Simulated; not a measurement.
# Zn4SiN: from a guess to a relaxed structure

The task: take a trial cell of Zn4SiN to zero force and stress.

Program: an electronic-structure code. Level of theory: DFT PBE, scalar-relativistic, plane waves, PAW. These are calculated values, not measurements.

**1. Starting point**

It takes space group F-43m (No. 216, cubic). Conventional cell: a = 6.881 Å, b = 6.881 Å, c = 6.881 Å, α = 90.00°, β = 90.00°, γ = 90.00°. Zn (site symmetry 3m) is surrounded by 6 Zn at 2.42 to 2.45 Å and 3 Si at 2.85 Å and 3 N at 2.85 Å. Around Si (site symmetry -43m) lie 12 Zn at 2.85 Å. N (site symmetry -43m) is surrounded by 12 Zn at 2.85 Å.

Structure file:

```
CELL_PARAMETERS angstrom
0.00000 3.44029 3.44029
3.44029 0.00000 3.44029
3.44029 3.44029 0.00000
ATOMIC_POSITIONS crystal
Zn 0.87292 0.37569 0.37569
Zn 0.37569 0.37569 0.37569
Zn 0.37569 0.87292 0.37569
Zn 0.37569 0.37569 0.87292
Si 0.75000 0.75000 0.75000
N 0.00000 0.00000 0.00000
```

The cell is invented: species swapped into a database cell of YbCu4Ni (F-43m, No. 216), with N on the Yb sites, Zn on the Cu sites and Si on the Ni sites. The dimensions are guesses.

**2. A first look at the guess**

The input, input.yaml:

```yaml
crystal:
  lattice:
    - [0.0, 3.4402881, 3.4402881]
    - [3.4402881, 0.0, 3.4402881]
    - [3.4402881, 3.4402881, 0.0]
  atoms:
    - { symbol: Zn, position: [0.87291601, 0.37569466, 0.37569466] }
    - { symbol: Zn, position: [0.37569466, 0.37569466, 0.37569466] }
    - { symbol: Zn, position: [0.37569466, 0.87291601, 0.37569466] }
    - { symbol: Zn, position: [0.37569466, 0.37569466, 0.87291601] }
    - { symbol: Si, position: [0.75, 0.75, 0.75] }
    - { symbol: "N", position: [0.0, 0.0, 0.0] }
basis:
  ecutwfc: 420
kpoints:
  mp_grid: { grid: [4, 4, 4] }
hamiltonian:
  xc: pbe
scf:
  occupations: { method: gaussian, width: 0.1 }
  lower_state_search: "off"
output:
  forces: true
  stress: true
  eigenvalues: true
```

Started as:

```console
$ dft run input.yaml --threads 1 --pin off --max-ram 2560MiB --backend cpu --events-out ev --progress --plain --runs-dir out
```

The program printed (excerpt; [...] marks lines left out):

```text
Warning: RAYON_NUM_THREADS=1 ignored (pool sized by the plan → 1); use --threads N
[...]
Pseudopotentials: kind: paw
Pseudopotential: Zn, paw, valence charge 12, recommended cutoff 420 eV (normal), Zn.paw
Pseudopotential: Si, paw, valence charge 4, recommended cutoff 420 eV (normal), Si.paw
Pseudopotential: N, paw, valence charge 5, recommended cutoff 420 eV (normal), N.paw
Functional definition: PBE
[...]
Crystal: 6 atoms, lattice volume = 81.436 Å³
Basis set: ecut = 420 eV, 1639 PW (Γ), exchange–correlation on 72×72×72 points (8 copies of the dense FFT grid, shifted against one another)
Bands: 35, of which v1, the nominal top of the filled ones, is band 29 counted from 1 (28 counted from 0)
Symmetry: 24 space group operations
[...]
SCF converged after 7 iterations
Free energy (F): -14290.375764 eV
[...]
E sigma→0 (E₀):  -14290.363822 eV
Entropy (-TS):   -0.023885 eV (-3.981 meV/atom)
Fermi energy:    10.859266 eV
[...]
--- Forces (eV/Å), atoms counted from 1 ---
  atom   1  Zn    -0.18776845     0.18776845     0.18776845
  atom   2  Zn    -0.18776845    -0.18776845    -0.18776845
  atom   3  Zn     0.18776845    -0.18776845     0.18776845
  atom   4  Zn     0.18776845     0.18776845    -0.18776845
  atom   5  Si     0.00000000     0.00000000    -0.00000000
  atom   6  N     -0.00000000     0.00000000    -0.00000000
[...]
--- Stress (GPa, compression-positive) ---
        6.696565       0.000000       0.000000
        0.000000       6.696565       0.000000
        0.000000       0.000000       6.696565
  P = ⅓ Tr σ = 6.6966 GPa (66.966 kbar)
--- Band table (eV; the first three rows and the last of 8) ---
[...]
```

It took 1.3 s on 1 thread of Intel Xeon 6975P-C (Granite Rapids), shared host; peak memory 0.36 GiB.

Read-out: pressure 6.7 GPa, largest force 0.33 eV/Å, gap on this mesh none (metal). A cheap, loose relaxation comes first.

**3. Spin check on a coarse mesh**

Edit input.yaml of step 2 so:

```diff
@@ -11,3 +11,3 @@
     - { symbol: Si, position: [0.75, 0.75, 0.75] }
-    - { symbol: "N", position: [0.0, 0.0, 0.0] }
+    - { symbol: "N", position: [0.0, 0.0, 0.0], spin: 1.0 }
 basis:
@@ -25 +25,4 @@
   eigenvalues: true
+  populations: true
+magnetization:
+  spin_polarized: true
```

Started as:

```console
$ dft run input.yaml --threads 1 --pin off --max-ram 2560MiB --backend cpu --events-out ev --progress --plain --runs-dir out
```

The program printed (excerpt; [...] marks lines left out):

```text
[...]
SCF converged after 14 iterations
Magnetization: 1.1220 μB (29.0610 up, 27.9390 down)
Absolute magnetization: 1.3258 μB (∫|ρ↑−ρ↓|, with the PAW one-centre terms)
Spin contamination: 0.0758 ħ² per cell (⟨S²⟩ above its minimum at these occupations)
[...]
       -0.000000       0.000000       7.635086
  P = ⅓ Tr σ = 7.6351 GPa (76.351 kbar)
--- Band table (eV; the first three rows and the last of 16) ---
[...]
--- Löwdin populations: 6 sites ---
  site symbol       q [e]    m [muB]
     0     Zn     11.1049    -0.0056
     1     Zn     11.1049    -0.0056
     2     Zn     11.1049    -0.0056
     3     Zn     11.1049    -0.0056
     4     Si      5.1848     0.0824
     5      N      5.9940     1.1407
  spilling = 0.024589 (of n_electrons = 57.000000)
```

Wall time 3.7 s (1 thread of Intel Xeon 6975P-C (Granite Rapids), shared host); peak memory 0.4 GiB.

By site:

| atom | moment in the atom's sphere (μB) | Löwdin electrons |
| --- | --- | --- |
| Zn1 | 0.00 | 11.10 |
| Zn2 | 0.00 | 11.10 |
| Zn3 | 0.00 | 11.10 |
| Zn4 | 0.00 | 11.10 |
| Si5 | 0.04 | 5.18 |
| N6 | 1.08 | 5.99 |

The Löwdin counts miss 1.40 of the 57 electrons, which the atomic orbitals do not span, so they are no charges.

The same cell is solved with trial moments on N. The largest site moment that stays is 1.08 μB and the cell's total 1.12 μB. The workflow keeps spin only above 0.25 μB on a site, so spin is kept from here on.

**4. Coarse relaxation**

Edit input.yaml of step 3 so:

```diff
@@ -28 +28,6 @@
   spin_polarized: true
+relax:
+  adjacent_minimum: "off"
+  f_tol: 0.04
+  max_steps: 70
+  cell: { stress_tol: 0.4 }
```

Started as:

```console
$ dft run input.yaml --threads 1 --pin off --max-ram 2560MiB --backend cpu --events-out ev --progress --plain --runs-dir out
```

The program printed:

```text
Warning: RAYON_NUM_THREADS=1 ignored (pool sized by the plan → 1); use --threads N
Engine: dft, x86_64-unknown-linux-gnu
[... 5 set-up lines as earlier in the session ...]
  parameter kappa = 0.804
  parameter beta = 0.06672455060314922
  exchange = pbe_x(kappa = kappa, mu = beta*pi^2/3)
  correlation = pbe_c(beta = beta)
Crystal: 6 atoms, lattice volume = 81.436 Å³
Basis set: ecut = 420 eV, 1639 PW (Γ), exchange–correlation on 72×72×72 points (8 copies of the dense FFT grid, shifted against one another)
Bands: 35, of which v1, the nominal top of the filled ones, is band 29 counted from 1 (28 counted from 0)
[... 1 set-up line as earlier in the session ...]
Space group: F-43m (ITA 216), of the structure as read, at distance tolerance 4.3e-5 Å
Magnetic group: BNS 216.74 (UNI 1576), of the structure as read, at distance tolerance 4.3e-5 Å
k-points: 8 of 64 (time reversal used)
Non-local potential: Zn, projectors of the file, l = 0: 2, l = 1: 2, l = 2: 3, l = 3: 1
Non-local potential: Si, projectors of the file, l = 0: 2, l = 1: 2, l = 2: 2
Non-local potential: N, projectors of the file, l = 0: 2, l = 1: 2, l = 2: 1
PAW form: soft (Blöchl's): semilocal exchange-correlation on the pseudo side does not see the compensation charge
PAW one-centre angular grid: Zn, 590 points (default); XC on 64 Gauss nodes
PAW one-centre angular grid: Si, 110 points (default); XC on 64 Gauss nodes
PAW one-centre angular grid: N, 110 points (default); XC on 64 Gauss nodes
Initial density: superposition of atomic densities (chi_scale 0.1, normalization cell, long waves kept (reshape's long-wave potential 0.05 eV rms))
Starting moments: Σ|m| = 1 μB on 1 of 6 sites
Initial wavefunctions: pseudopotential atomic-orbital guess
Functional: x = pbe(κ = 0.804, μ = 0.2195149727645171), c = pbe(β = 0.06672455060314922)
SCF iter   1: F=—  HF=-14290.771927 eV  |F-HF|=—  |Δ(HF+E_count)|=         —  Δρ=2.38e-2 (↑2.38e-2 ↓2.26e-2)  dr2=2.20e0  dr2_m=2.17e-3  M=0.853 μB ∫|m|=1.042 μB  β_m=0.30  ethr=3.10e-3  ⟨swp⟩=6.2  Hψ=2377  notcnv=0
preconditioner: auto → none  [insulator: Δε(μ)=0.114 eV  Ē_g=10.042 eV  σ=0.100 eV  W_gap=0.56  n_scr=14 (ndim 8)  ℏωp=31.1 eV  f_vac=0.000  D(μ)=1.47/eV (n_scr^D=8)  ε∞_Penn≈10.6]
SCF iter   2: F=—  HF=-14290.711555 eV  |F-HF|=—  |Δ(HF+E_count)|=   6.04e-2  Δρ=2.06e-2 (↑2.06e-2 ↓1.81e-2)  dr2=1.93e0  dr2_m=6.29e-3  M=1.004 μB ∫|m|=1.063 μB  β_m=0.30  ethr=3.10e-3  ⟨swp⟩=2.2  Hψ=1234  notcnv=0  defer=18
preconditioner: auto → Kerker (q_TF=auto, 2.571 Å⁻¹)  [metal: Δε(μ)=0.047 eV  Ē_g=10.003 eV  σ=0.100 eV  W_gap=0.26  n_scr=14 (ndim 8)  ℏωp=31.1 eV  f_vac=0.000  D(μ)=3.54/eV (n_scr^D=26)]
spin=Collinear: Kerker preconditioning applied to the charge; magnetization (m = ρ↑ − ρ↓) channel mixes plain (no charge-response kernel on spin).
SCF iter   3: F=—  HF=-14290.486895 eV  |F-HF|=—  |Δ(HF+E_count)|=   2.25e-1  Δρ=9.24e-3 (↑9.24e-3 ↓9.16e-3)  dr2=1.82e-1  dr2_m=6.93e-3  M=1.014 μB ∫|m|=1.120 μB  β_m=1.00  ethr=3.10e-3  ⟨swp⟩=2.0  Hψ=731  notcnv=0  defer=19
SCF iter   4: F=—  HF=-14290.459250 eV  |F-HF|=—  |Δ(HF+E_count)|=   2.76e-2  Δρ=3.11e-3 (↑3.11e-3 ↓1.51e-3)  dr2=1.25e-2  dr2_m=3.05e-3  M=1.066 μB ∫|m|=1.202 μB  β_m=1.00  ethr=3.19e-4  ⟨swp⟩=2.6  Hψ=1014  notcnv=0  defer=22
SCF iter   5: F=—  HF=-14290.458120 eV  |F-HF|=—  |Δ(HF+E_count)|=   1.13e-3  Δρ=1.68e-3 (↑1.44e-3 ↓1.68e-3)  dr2=1.19e-3  dr2_m=1.34e-3  M=1.093 μB ∫|m|=1.249 μB  β_m=1.00  ethr=2.20e-5  ⟨swp⟩=2.2  Hψ=992  notcnv=0  defer=22
SCF iter   6: F=—  HF=-14290.461658 eV  |F-HF|=—  |Δ(HF+E_count)|=   3.54e-3  Δρ=9.24e-4 (↑9.23e-4 ↓9.24e-4)  dr2=3.23e-4  dr2_m=5.28e-4  M=1.110 μB ∫|m|=1.280 μB  β_m=1.00  ethr=2.09e-6  ⟨swp⟩=2.1  Hψ=1041  notcnv=0  defer=22
SCF iter   7: F=—  HF=-14290.462954 eV  |F-HF|=—  |Δ(HF+E_count)|=   1.30e-3  Δρ=5.96e-4 (↑5.17e-4 ↓5.96e-4)  dr2=2.34e-4  dr2_m=1.53e-4  M=1.116 μB ∫|m|=1.297 μB  β_m=0.30  ethr=5.66e-7  ⟨swp⟩=2.1  Hψ=1022  notcnv=0  defer=22
Mixer restart at iter 7: flushing history
spin-set hold released at iteration 7 (site moments contracting): the magnetisation degrees of freedom join the quasi-Newton model from the next iteration; the mixer history was flushed
SCF iter   8: F=—  HF=-14290.464138 eV  |F-HF|=—  |Δ(HF+E_count)|=   1.18e-3  Δρ=5.29e-4 (↑5.29e-4 ↓5.18e-4)  dr2=1.68e-4  dr2_m=1.42e-4  M=1.118 μB ∫|m|=1.301 μB  β_m=0.65  ethr=4.11e-7  ⟨swp⟩=2.0  Hψ=966  notcnv=0  defer=22
SCF iter   9: F=—  HF=-14290.465483 eV  |F-HF|=—  |Δ(HF+E_count)|=   1.34e-3  Δρ=3.26e-4 (↑1.69e-4 ↓3.26e-4)  dr2=7.17e-5  dr2_m=3.54e-5  M=1.121 μB ∫|m|=1.316 μB  β_m=0.64  ethr=2.94e-7  ⟨swp⟩=2.0  Hψ=1000  notcnv=0  defer=22
SCF iter  10: F=—  HF=-14290.465475 eV  |F-HF|=—  |Δ(HF+E_count)|=   7.99e-6  Δρ=1.69e-4 (↑1.69e-4 ↓1.49e-4)  dr2=6.67e-6  dr2_m=1.79e-5  M=1.121 μB ∫|m|=1.318 μB  β_m=0.82  ethr=1.26e-7  ⟨swp⟩=2.0  Hψ=957  notcnv=0  defer=22
SCF iter  11: F=—  HF=-14290.465496 eV  |F-HF|=—  |Δ(HF+E_count)|=   2.07e-5  Δρ=8.90e-5 (↑8.90e-5 ↓5.44e-5)  dr2=8.70e-6  dr2_m=1.14e-6  M=1.122 μB ∫|m|=1.321 μB  β_m=0.73  ethr=1.17e-8  ⟨swp⟩=2.1  Hψ=1003  notcnv=0  defer=22
SCF iter  12: F=—  HF=-14290.465494 eV  |F-HF|=—  |Δ(HF+E_count)|=   1.71e-6  Δρ=2.77e-5 (↑7.97e-6 ↓2.77e-5)  dr2=1.68e-6  dr2_m=1.17e-7  M=1.122 μB ∫|m|=1.322 μB  β_m=0.73  ethr=1.17e-8  ⟨swp⟩=2.0  Hψ=999  notcnv=0  defer=22
SCF iter  13: F=—  HF=-14290.465494 eV  |F-HF|=—  |Δ(HF+E_count)|=   1.51e-7  Δρ=6.57e-6 (↑4.62e-6 ↓6.57e-6)  dr2=1.66e-7  dr2_m=1.98e-9  M=1.122 μB ∫|m|=1.322 μB  β_m=0.87  ethr=2.95e-9  ⟨swp⟩=1.5  Hψ=772  notcnv=0  defer=22
SCF iter  14: F=-14290.465494 eV  HF=-14290.465494 eV  |F-HF|=2.43e-8  |Δ(HF+E_count)|=   1.91e-8  Δρ=2.58e-6 (↑2.58e-6 ↓2.52e-6)  dr2=3.30e-8  dr2_m=3.72e-11  M=1.122 μB ∫|m|=1.322 μB  ethr=1.75e-10  ⟨swp⟩=8.0  Hψ=2175  notcnv=0
the search or the solves at the SCF's close may have found levels that the self-consistency loop had missed (the run counts none). By its estimate they hold under 1e-12 electrons; where the run keeps them, the occupations were computed again with them
SCF 1 converged in 14 iterations: F = -14290.465494 eV  dr2 = 3.30e-8
relax step   1: F+E_penalty+E_count = -14290.46549372 eV  Δ(F+E_penalty+E_count) = +0.000e0 eV  max|allowed force component| = 1.933e-1 eV/Å  Δτ_max = 0.0000 Å  P = +7.635 GPa  Ω = 81.436 Å³  (14 SCF iters, dr2 threshold 1.00e-7 eV, accepted)
[... 18 lines left out ...]
relax step   2: F+E_penalty+E_count = -14290.58554106 eV  Δ(F+E_penalty+E_count) = -1.200e-1 eV  max|allowed force component| = 1.007e-1 eV/Å  Δτ_max = 0.0038 Å  P = +2.782 GPa  Ω = 85.262 Å³  energy of the carried Pulay correction = -5.669e-3 eV  (8 SCF iters, dr2 threshold 6.00e-7 eV, accepted)
[... 15 lines left out ...]
relax step   3: F+E_penalty+E_count = -14290.60664911 eV  Δ(F+E_penalty+E_count) = -2.111e-2 eV  max|allowed force component| = 1.892e-2 eV/Å  Δτ_max = 0.0045 Å  P = +0.359 GPa  Ω = 87.616 Å³  energy of the carried Pulay correction = -9.030e-3 eV  (8 SCF iters, dr2 threshold 6.00e-7 eV, accepted)
[... 12 lines left out ...]
relax step   4: F+E_penalty+E_count = -14290.61748641 eV  Δ(F+E_penalty+E_count) = -1.084e-2 eV  max|allowed force component| = 1.881e-2 eV/Å  Δτ_max = 0.0000 Å  P = +0.439 GPa  Ω = 87.616 Å³  stress off target by 4.39e-1 GPa  SCF on the basis re-selected at this cell (its energy is not comparable with the rows above)  (7 SCF iters)
[... 13 lines left out ...]
relax step   5: F+E_penalty+E_count = -14290.61764970 eV  Δ(F+E_penalty+E_count) = -1.633e-4 eV  max|allowed force component| = 1.922e-3 eV/Å  Δτ_max = 0.0010 Å  P = +0.031 GPa  Ω = 88.057 Å³  energy of the carried Pulay correction = -5.562e-4 eV  (6 SCF iters, dr2 threshold 4.82e-7 eV, accepted)
[... 9 lines left out ...]
relax step   6: F+E_penalty+E_count = -14290.61809867 eV  Δ(F+E_penalty+E_count) = -4.490e-4 eV  max|allowed force component| = 1.919e-3 eV/Å  Δτ_max = 0.0000 Å  P = +0.034 GPa  Ω = 88.057 Å³  stress off target by 3.35e-2 GPa  SCF on the basis re-selected at this cell (its energy is not comparable with the rows above)  (5 SCF iters)
basis re-selected at this cell: Δ(F+E_penalty+E_count) = -4.490e-4 eV, ΔP = +0.002 GPa vs the last step (what re-selecting the basis moved, of the pressure what is left beyond the Pulay correction that the steps carried, after the strain that the cell walked since its last selection, with what the two solves' SCF thresholds leave and, on support functions, any second-order correction that the steps lacked; it is no measure of the basis error at this ecutwfc). This SCF's stress stands 3.35e-2 GPa from its target on what of the cell is left free (relax.cell.stress_tol is 4.00e-1 GPa) and its largest allowed force component is 1.92e-3 eV/Å (relax.f_tol is 4.00e-2 eV/Å): within both
SCF converged after 5 iterations
Magnetization: 1.1255 μB (29.0628 up, 27.9372 down)
Absolute magnetization: 1.4072 μB (∫|ρ↑−ρ↓|, with the PAW one-centre terms)
Spin contamination: 0.1096 ħ² per cell (⟨S²⟩ above its minimum at these occupations)
Per-site moments (μB) at R_I (Å): [(-0.005924496261067105, 1.0292325243548186), (-0.005924496261067011, 1.029232524354819), (-0.005924496261067105, 1.0292325243548186), (-0.005924496261067146, 1.0292325243548188), (0.024387321649858736, 1.2078131697391599), (1.1560858427893732, 1.2076580069464924)]
Free energy (F): -14290.618099 eV
Harris-Foulkes:  -14290.618099 eV  (|F-HF|=1.50e-9)
Internal energy: -14290.606991 eV  (E = F + TS)
E sigma→0 (E₀):  -14290.612545 eV
Entropy (-TS):   -0.011108 eV (-1.851 meV/atom)
Fermi energy:    9.909462 eV
--- Per-component energies (eV) ---
  E_band       = 155.146457
  E_kinetic    = 682.203690
  E_local      = -7295.680916  (includes V_loc(G=0)·N_el)
  E_nonlocal   = 2516.529886
  E_hartree    = 3083.957059
  E_xc         = -662.955992
  E_vxc        = -329.261067  (∫ρ·V_xc dr)
  E_paw        = -7937.291560  (= ΣΔE_a)
  E_vpaw       = -1586.556871  (= ΣTr[D̂ρ^β])
  E_aug_tail   = -0.001193  (compensation charges beyond the density's cutoff)
  E_ewald      = -4677.367967
  E_smearing   = -0.011108  (= −TS)
  E_closure    = 0.000000  (closes the sum)
  Σ components = -14290.618099   (vs F -14290.618099, Δ=0.00e0)
--- Forces (eV/Å), atoms counted from 1 ---
  atom   1  Zn    -0.00191945     0.00191945     0.00191945
  atom   2  Zn    -0.00191945    -0.00191945    -0.00191945
  atom   3  Zn     0.00191945    -0.00191945     0.00191945
  atom   4  Zn     0.00191945     0.00191945    -0.00191945
  atom   5  Si     0.00000000     0.00000000    -0.00000000
  atom   6  N     -0.00000000     0.00000000     0.00000000
  max |Σ_I F_I| component: 2.60e-17 eV/Å
--- Stress (GPa, compression-positive) ---
        0.033515      -0.000000      -0.000000
        0.000000       0.033515       0.000000
        0.000000       0.000000       0.033515
  P = ⅓ Tr σ = 0.0335 GPa (0.335 kbar)
--- Band table (eV; the first three rows and the last of 16) ---
  k-point 0 ↑: bands = ["-4.0766", "-0.4606", "0.9453", "1.0100", "1.0100", "1.0100", "1.3327", "1.3327", "1.5091", "1.5091", "1.5091", "2.2814", "2.2814", "2.2814", "2.3261", "2.3261", "2.3385", "2.3385", "2.3385", "2.7820", "2.7820", "2.7820", "6.3295", "6.8535", "6.8535", "6.8535", "7.6859", "8.0795", "8.0795", "8.0795", "11.2292", "11.2292", "11.2292", "11.5681", "11.5681"]
[... 3 lines left out ...]
--- Relaxed structure (4 steps of the walk, 4 accepted, 2 SCFs on fresh bases) ---
  F+E_penalty+E_count = -14290.61809867 eV   max|allowed force component| = 1.919e-3 eV/Å   (the final SCF, on the basis selected at the relaxed cell)
  cell:  # Å, volume = 88.0571 Å³
    - [4.496665819030358e-33, 3.531112311213178, 3.531112311213178]
    - [3.531112311213178, 4.331066227961251e-33, 3.531112311213178]
    - [3.531112311213178, 3.531112311213178, 5.961585278487839e-33]
  atoms:
    - { symbol: Zn, position: [0.8752649779514843, 0.374911674016172, 0.37491167401617187] }
    - { symbol: Zn, position: [0.374911674016172, 0.374911674016172, 0.374911674016172] }
    - { symbol: Zn, position: [0.374911674016172, 0.8752649779514843, 0.37491167401617187] }
    - { symbol: Zn, position: [0.374911674016172, 0.374911674016172, 0.8752649779514843] }
    - { symbol: Si, position: [0.75, 0.75, 0.75] }
    - { symbol: N, position: [2.0821934189329037e-17, 2.0816681711721682e-17, 2.0795671801292273e-17] }
--- Löwdin populations: 6 sites ---
  site symbol       q [e]    m [muB]
     0     Zn     11.1315    -0.0092
     1     Zn     11.1315    -0.0092
     2     Zn     11.1315    -0.0092
     3     Zn     11.1315    -0.0092
     4     Si      5.1386     0.0485
     5      N      5.9451     1.2192
  spilling = 0.024392 (of n_electrons = 57.000000)
```

Run time: 17 s. Hardware: 1 thread of Intel Xeon 6975P-C (Granite Rapids), shared host; peak memory 0.41 GiB.

Step by step:

| step | energy from step 1 (eV/cell) | largest force component (eV/Å) | pressure (GPa) | volume (Å³) |
| --- | --- | --- | --- | --- |
| 1 | 0.0000 | 0.1933 | 7.64 | 81.44 |
| 2 | -0.1200 | 0.1007 | 2.78 | 85.26 |
| 3 | -0.1412 | 0.0189 | 0.36 | 87.62 |
| 4 | -0.1520 | 0.0188 | 0.44 | 87.62 |
| 5 | -0.1522 | 0.0019 | 0.03 | 88.06 |
| 6 | -0.1526 | 0.0019 | 0.03 | 88.06 |

Step 1 is the start. Steps 4, 6 each repeat the geometry before them on a plane-wave basis chosen anew, so the energy can jump there without any move.

Lengths and angles in the start's conventional setting:

|  | before | after | change |
| --- | --- | --- | --- |
| a (Å) | 6.881 | 7.062 | +2.6 % |
| b (Å) | 6.881 | 7.062 | +2.6 % |
| c (Å) | 6.881 | 7.062 | +2.6 % |
| volume (Å³/atom) | 13.57 | 14.68 | +8.1 % |
| shortest distance (Å) | 2.419 | 2.495 | +3.1 % |
| space group (0.01 Å) | F-43m | F-43m | same |

Forces and stress were held to the start's 24 operations: a distortion of lower symmetry was not tested.

By site:

| atom | moment in the atom's sphere (μB) | Löwdin electrons |
| --- | --- | --- |
| Zn1 | -0.01 | 11.13 |
| Zn2 | -0.01 | 11.13 |
| Zn3 | -0.01 | 11.13 |
| Zn4 | -0.01 | 11.13 |
| Si5 | 0.02 | 5.14 |
| N6 | 1.16 | 5.95 |

The Löwdin counts miss 1.39 of the 57 electrons, which the atomic orbitals do not span, so they are no charges.

(Part 1 of 3 ends here.)
